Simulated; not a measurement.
# CF4: one candidate structure

Where does CF4 go from the start given, structure listed in a database for this formula (C2/c, No. 15)?

Method: DFT PBE, scalar-relativistic, plane waves, PAW.

## Step 1: Starting point

It takes space group C2/c (No. 15, monoclinic). Conventional cell: a = 8.258 Å, b = 4.183 Å, c = 8.218 Å, α = 90.00°, β = 120.07°, γ = 90.00°. Around C (site symmetry 2) lie 4 F at 1.33 Å. Around F (site symmetry 1) lie 1 C at 1.33 Å.

As a file:

```cif
data_structure
_symmetry_space_group_name_H-M 'C2/c'
_symmetry_Int_Tables_number 15
_cell_length_a 8.2584
_cell_length_b 4.1829
_cell_length_c 8.2185
_cell_angle_alpha 90.000
_cell_angle_beta 120.069
_cell_angle_gamma 90.000
_cell_volume 245.69
loop_
_atom_site_label
_atom_site_type_symbol
_atom_site_symmetry_multiplicity
_atom_site_Wyckoff_symbol
_atom_site_fract_x
_atom_site_fract_y
_atom_site_fract_z
_atom_site_occupancy
C1 C 4 e 0.00000 0.06987 0.25000 1
F1 F 8 f 0.64830 0.38620 0.29428 1
F2 F 8 f 0.96505 0.74581 0.60348 1
```

## Step 2: Quick check of gap, pressure and forces

input.yaml reads:

```yaml
crystal:
  lattice:
    - [4.1292085996, -2.0914402508, 0.0]
    - [4.1292085996, 2.0914402508, 0.0]
    - [-4.1177585202, 0.0, 7.1125039487]
  atoms:
    - { symbol: C, position: [0.93013234, 0.06986766, 0.25] }
    - { symbol: C, position: [0.06986766, 0.93013234, 0.75] }
    - { symbol: F, position: [0.26209899, 0.03449705, 0.29428399] }
    - { symbol: F, position: [0.96550295, 0.73790101, 0.20571601] }
    - { symbol: F, position: [0.73790101, 0.96550295, 0.70571601] }
    - { symbol: F, position: [0.03449705, 0.26209899, 0.79428399] }
    - { symbol: F, position: [0.21923244, 0.71085973, 0.60347829] }
    - { symbol: F, position: [0.28914027, 0.78076756, 0.89652171] }
    - { symbol: F, position: [0.78076756, 0.28914027, 0.39652171] }
    - { symbol: F, position: [0.71085973, 0.21923244, 0.10347829] }
basis:
  ecutwfc: 420
kpoints:
  mp_grid: { grid: [6, 6, 4] }
hamiltonian:
  xc: pbe
scf:
  occupations: { method: gaussian, width: 0.1 }
  lower_state_search: "off"
output:
  forces: true
  stress: true
  eigenvalues: true
```

On the command line:

```bash
dft run input.yaml --threads 1 --pin off --max-ram 2560MiB --backend cpu --events-out ev --progress --plain --runs-dir out
```

Output, cut to the lines that bear on the results:

```text
[...]
SCF converged after 6 iterations
Free energy (F): -6965.236593 eV
[...]
E sigma→0 (E₀):  -6965.236593 eV
Fermi energy:    2.345833 eV
[...]
--- Forces (eV/Å), atoms counted from 1 ---
  atom   1  C     -0.00000000     0.02260850     0.00000000
  atom   2  C      0.00000000    -0.02260850    -0.00000000
  atom   3  F      0.03321168    -0.04156158     0.03530494
  atom   4  F     -0.03321168    -0.04156158    -0.03530494
  atom   5  F     -0.03321168     0.04156158    -0.03530494
  atom   6  F      0.03321168     0.04156158     0.03530494
  atom   7  F     -0.00537539    -0.02514015    -0.03469985
  atom   8  F      0.00537539    -0.02514015     0.03469985
[...]
--- Stress (GPa, compression-positive) ---
        2.497313       0.000000       0.017944
        0.000000       2.546556      -0.000000
        0.017955      -0.000000       2.461291
  P = ⅓ Tr σ = 2.5017 GPa (25.017 kbar)
--- Band table (eV; the first three rows and the last of 47) ---
[...]
```

Wall time 11 s (1 thread of Arm Neoverse V1, shared host); peak memory 0.45 GiB.

From the probe: pressure 2.5 GPa, largest force 0.06 eV/Å, gap on this mesh 9.52 eV.

(Part 1 of 3 ends here.)
